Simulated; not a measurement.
**AgCl: stress in a strained cell**

AgCl is deformed so: equal xx and yy strain of +3 %. What stress and forces result, by LAPW, PAW and all-electron datasets made for the crystal?

Computed with an electronic-structure code (DFT PBE, scalar-relativistic, unless a step's input says otherwise).

## Step 1: The system as given

The structure is cubic, space group Pm-3m (No. 221). The conventional cell has a = 3.434 Å, b = 3.434 Å, c = 3.434 Å, α = 90.00°, β = 90.00°, γ = 90.00°. Ag (site symmetry m-3m) is surrounded by 8 Cl at 2.97 Å. Cl (site symmetry m-3m) has 8 Ag at 2.97 Å as nearest neighbours.

Coordinates:

```xyz
2
Lattice="3.4340 0.0000 0.0000 0.0000 3.4340 0.0000 0.0000 0.0000 3.4340" Properties=species:S:1:pos:R:3 pbc="T T T"
Ag    0.0000    0.0000    0.0000
Cl    1.7170    1.7170    1.7170
```

Atoms are numbered in the order of the input: Ag1, Cl2.

## Step 2: The deformed structure

Space group Pm-3m before, P4/mmm after.

## Step 3: All-electron LAPW

Contents of input.yaml:

```yaml
crystal:
  lattice:
    - [3.53699219, 0.0, 0.0]
    - [0.0, 3.53699219, 0.0]
    - [0.0, 0.0, 3.433973]
  atoms:
    - { symbol: Ag, position: [0.0, 0.0, 0.0] }
    - { symbol: Cl, position: [0.5, 0.5, 0.5] }
kpoints:
  mp_grid: { grid: [9, 9, 9] }
  band_path:
    path:
      - [0.0, 0.0, 0.0]
      - [0.0, 0.5, 0.0]
      - [0.5, 0.5, 0.0]
      - [0.0, 0.0, 0.0]
      - [0.0, 0.0, 0.5]
      - [0.0, 0.5, 0.5]
      - [0.5, 0.5, 0.5]
      - [0.0, 0.0, 0.5]
      - [0.0, 0.5, 0.0]
    npoints: 5
scf:
  occupations: { method: fermi_dirac, width: 0.01 }
hamiltonian:
  xc: pbe
  pseudopotentials: { kind: all_electron, lapw: { basis_error: 0.001 } }
output:
  forces: true
  stress: true
  eigenvalues: true
```

Run with:

```bash
dft run input.yaml --threads 1 --pin off --max-ram 3072MiB --backend cpu --events-out ev --progress --plain --runs-dir out
```

What it wrote (excerpt; [...] marks lines left out):

```text
LAPW: plane waves up to 6.777 Å⁻¹, error target 1.0e-3 eV per atom; small_component_spin mean_spin; Cl in spheres of 1.380 Å, 15 of its electrons in bands, Dirac shells []; Ag in spheres of 1.653 Å, 19 of its electrons in bands, Dirac shells []
[...]
Pseudopotentials: kind: all_electron
Pseudopotential: Ag, LAPW, valence charge 19, Koelling and Harmon's equation, gaussian nucleus
Pseudopotential: Cl, LAPW, valence charge 15, Koelling and Harmon's equation, gaussian nucleus
Functional definition: PBE
[...]
Crystal: 2 atoms, lattice volume = 42.960 Å³
Basis set: ecut = 174.96054664939544 eV, 251 PW (Γ), exchange–correlation at level 2
Bands: 21, of which v1, the nominal top of the filled ones, is band 17 counted from 1 (16 counted from 0)
Symmetry: 16 space group operations
Space group: P4/mmm (ITA 123), of the structure as read, at distance tolerance 3.5e-5 Å
k-points: 75 of 729
[...]
SCF iter   1: F=—  HF=-157215.203535 eV  |F-HF|=—  |Δ(HF+E_count)|=         —  Δρ=2.35e-2  dr2=5.47e-1  ethr=1.61e-3  ⟨swp⟩=2.0  Hψ=10165  notcnv=0
[...]
the basis was enlarged: its passes take 412.2 KiB over the memory plan, 1 of 1 planned eigensolver slots
[...]
SCF iter   9: F=-157214.879448 eV  HF=-157214.879448 eV  |F-HF|=3.43e-8  |Δ(HF+E_count)|=   2.83e-8  Δρ=5.10e-6  dr2=1.77e-8  ethr=4.85e-10  ⟨swp⟩=2.0  Hψ=4575  notcnv=0
[...]
NSCF: frozen V_eff on 41 k-points
SCF converged after 9 iterations
Free energy (F): -157214.879448 eV
[...]
E sigma→0 (E₀):  -157214.879448 eV
Fermi energy:    8.639413 eV
[...]
--- Forces (eV/Å), atoms counted from 1 ---
  atom   1  Ag    -0.00000000    -0.00000000     0.00000000
  atom   2  Cl     0.00000000     0.00000000     0.00000000
[...]
--- Stress (GPa, compression-positive) ---
       -2.908251       0.000000       0.000000
        0.000000      -2.908251       0.000000
        0.000000       0.000000      -1.571288
  P = ⅓ Tr σ = -2.4626 GPa (-24.626 kbar)
--- Band table (eV; the first three rows and the last of 75) ---
  k-point 0: bands = ["-236.6102", "-175.5309", "-175.5309", "-175.5210", "-81.1100", "-44.6424", "-44.6335", "-44.6335", "-5.8780", "5.8146", "5.8679", "6.6496", "6.6787", "6.6787", "6.9428", "6.9428", "7.2017", "8.9065", "17.6496", "17.8483", "21.4054"]
[...]
```

Run time: 8.6 s. Hardware: 1 thread of Intel Xeon 6975P-C (Granite Rapids), shared host; peak memory 0.37 GiB.

This run gives: pressure -2.46 GPa; gap 0.52 eV, indirect from X to Γ.

## Step 4: Frozen-core PAW

Contents of input.yaml:

```yaml
crystal:
  lattice:
    - [3.53699219, 0.0, 0.0]
    - [0.0, 3.53699219, 0.0]
    - [0.0, 0.0, 3.433973]
  atoms:
    - { symbol: Ag, position: [0.0, 0.0, 0.0] }
    - { symbol: Cl, position: [0.5, 0.5, 0.5] }
kpoints:
  mp_grid: { grid: [9, 9, 9] }
scf:
  occupations: { method: fermi_dirac, width: 0.01 }
hamiltonian:
  xc: pbe
  pseudopotentials: { kind: paw }
output:
  forces: true
  stress: true
  eigenvalues: true
  efg: { contact_densities: true }
```

Run with:

```bash
dft run input.yaml --threads 1 --pin off --max-ram 3072MiB --backend cpu --events-out ev --progress --plain --runs-dir out
```

What it wrote (excerpt; [...] marks lines left out):

```text
Ag: output.efg is read without spin–orbit coupling, which moves field gradients at and beside such atoms by some per cent and up to a factor of two; PAW files take it under magnetization.noncollinear and magnetization.spin_orbit
[...]
Pseudopotentials: kind: paw
Pseudopotential: Ag, paw, valence charge 19, recommended cutoff 420 eV (normal)
Pseudopotential: Cl, paw, valence charge 7, recommended cutoff 420 eV (normal)
Functional definition: PBE
[...]
Crystal: 2 atoms, lattice volume = 42.960 Å³
Basis set: ecut = 420 eV, 831 PW (Γ), exchange–correlation on 48×48×48 points (8 copies of the dense FFT grid, shifted against one another)
Bands: 17, of which v1, the nominal top of the filled ones, is band 13 counted from 1 (12 counted from 0)
Symmetry: 16 space group operations
Space group: P4/mmm (ITA 123), of the structure as read, at distance tolerance 3.5e-5 Å
k-points: 75 of 729
[...]
  atom   1  Ag    -0.00000000    -0.00000000     0.00000000
  atom   2  Cl     0.00000000     0.00000000     0.00000000
[...]
--- Stress (GPa, compression-positive) ---
       -2.912188       0.000000       0.000000
        0.000000      -2.912188       0.000000
        0.000000       0.000000      -1.576710
  P = ⅓ Tr σ = -2.4670 GPa (-24.670 kbar)
--- PAW observables at the nuclei: V_zz in 10²¹ V/m², potentials from the cell's mean, atoms counted from 1 ---
  atom   1  Ag V_zz =    +0.373236   η = 0.0000   by run symmetry: allowed
            electrostatic potential = -7475.121005 V   contact ρ = 948333.702101 e/Å³
  atom   2  Cl V_zz =    -1.333831   η = 0.0000   by run symmetry: allowed
            electrostatic potential = -1778.019361 V   contact ρ = 24098.433055 e/Å³
--- Band table (eV; the first three rows and the last of 75) ---
  k-point 0: bands = ["-82.0078", "-45.5424", "-45.5330", "-45.5330", "-6.7823", "4.9115", "4.9652", "5.7471", "5.7760", "5.7760", "6.0389", "6.0389", "6.2978", "8.0015", "16.7454", "16.9440", "20.5020"]
[...]
```

It took 2.1 s on 1 thread of Intel Xeon 6975P-C (Granite Rapids), shared host; peak memory 0.43 GiB.

Read from it: pressure -2.47 GPa; gap on the k mesh 0.55 eV (an odd mesh misses the zone boundary); Vzz Ag1 0.37 (η = 0.00), Cl2 -1.33 (η = 0.00) (10²¹ V/m²).

## Step 5: Datasets made for this crystal

Edit input.yaml of step 4 so:

```diff
@@ -14,3 +14,3 @@
   xc: pbe
-  pseudopotentials: { kind: paw }
+  pseudopotentials: { kind: all_electron, datasets: crystal }
 output:
```

Run with:

```bash
dft run input.yaml --threads 1 --pin off --max-ram 3072MiB --backend cpu --events-out ev --progress --plain --runs-dir out
```

What it wrote (excerpt; [...] marks lines left out):

```text
[...]
Ag: output.efg is read without spin–orbit coupling, which moves field gradients at and beside such atoms by some per cent and up to a factor of two; PAW files take it under magnetization.noncollinear and magnetization.spin_orbit
[...]
Pseudopotentials: kind: all_electron
Pseudopotential: Ag, paw, valence charge 19, recommended cutoff 260 eV (normal), Koelling and Harmon's equation, gaussian nucleus
Pseudopotential: Cl, paw, valence charge 7, recommended cutoff 260 eV (normal), Koelling and Harmon's equation, gaussian nucleus
Functional definition: PBE
[...]
Crystal: 2 atoms, lattice volume = 42.960 Å³
Basis set: ecut = 260 eV, 421 PW (Γ), exchange–correlation on 40×40×40 points (8 copies of the dense FFT grid, shifted against one another)
Bands: 13, of which v1, the nominal top of the filled ones, is band 9 counted from 1 (8 counted from 0)
Symmetry: 16 space group operations
[...]
  atom   1  Ag    -0.00000000     0.00000000     0.00000000
  atom   2  Cl    -0.00000000     0.00000000     0.00000000
[...]
--- Stress (GPa, compression-positive) ---
       -2.908234       0.000000       0.000000
        0.000000      -2.908234       0.000000
        0.000000       0.000000      -1.571261
  P = ⅓ Tr σ = -2.4626 GPa (-24.626 kbar)
  It holds what live shells' own plane waves past their cutoff add
--- PAW observables at the nuclei: V_zz in 10²¹ V/m², potentials from the cell's mean, atoms counted from 1 ---
  atom   1  Ag V_zz =    +0.371119   η = 0.0000   by run symmetry: allowed
            electrostatic potential = -7475.059756 V   contact ρ = 948336.349691 e/Å³
  atom   2  Cl V_zz =    -1.325103   η = 0.0000   by run symmetry: allowed
            electrostatic potential = -1777.980021 V   contact ρ = 24123.273461 e/Å³
--- Band table (eV; the first three rows and the last of 75) ---
  k-point 0: bands = ["-5.8781", "5.8150", "5.8680", "6.6494", "6.6788", "6.6788", "6.9426", "6.9426", "7.2015", "8.9065", "17.6496"]
[...]
```

Wall time 5.1 s (1 thread of Intel Xeon 6975P-C (Granite Rapids), shared host); peak memory 0.51 GiB.

This run gives: pressure -2.46 GPa; gap on the k mesh 0.55 eV (an odd mesh misses the zone boundary); Vzz Ag1 0.37 (η = 0.00), Cl2 -1.33 (η = 0.00) (10²¹ V/m²).

## Step 6: Stress and forces compared

Stress (GPa, compression positive):

```tsv
method	xx	yy	zz	yz	xz	xy
LAPW	-2.91	-2.91	-1.57	0.00	0.00	0.00
PAW	-2.91	-2.91	-1.58	0.00	0.00	0.00
crystal datasets	-2.91	-2.91	-1.57	0.00	0.00	0.00
```

| method | pressure (GPa) | gap on the k mesh (eV) | Vzz Ag1 (10²¹ V/m²) | Vzz Cl2 (10²¹ V/m²) | SCF cycles, all passes |
| --- | --- | --- | --- | --- | --- |
| LAPW | -2.46 | 0.55 | – | – | 9 |
| PAW | -2.47 | 0.55 | 0.37 | -1.33 | 6 |
| crystal datasets | -2.46 | 0.55 | 0.37 | -1.33 | 8 |

## Step 7: Outcome

```
                                 quantity                                              value
                                 pressure  LAPW -2.46, PAW -2.47, crystal datasets -2.46 GPa
largest shear or deviatoric stress (LAPW)                                           0.89 GPa
```

What this shows: The largest part of the stress beyond the pressure is 0.89 GPa in size, in the zz component; the atoms are carried along and not relaxed. No run of the undeformed cell stands beside it, so the pressure holds what the given cell had before the change. PAW: stress within 0.01 GPa of LAPW. Crystal datasets: stress within 0.01 GPa of LAPW.
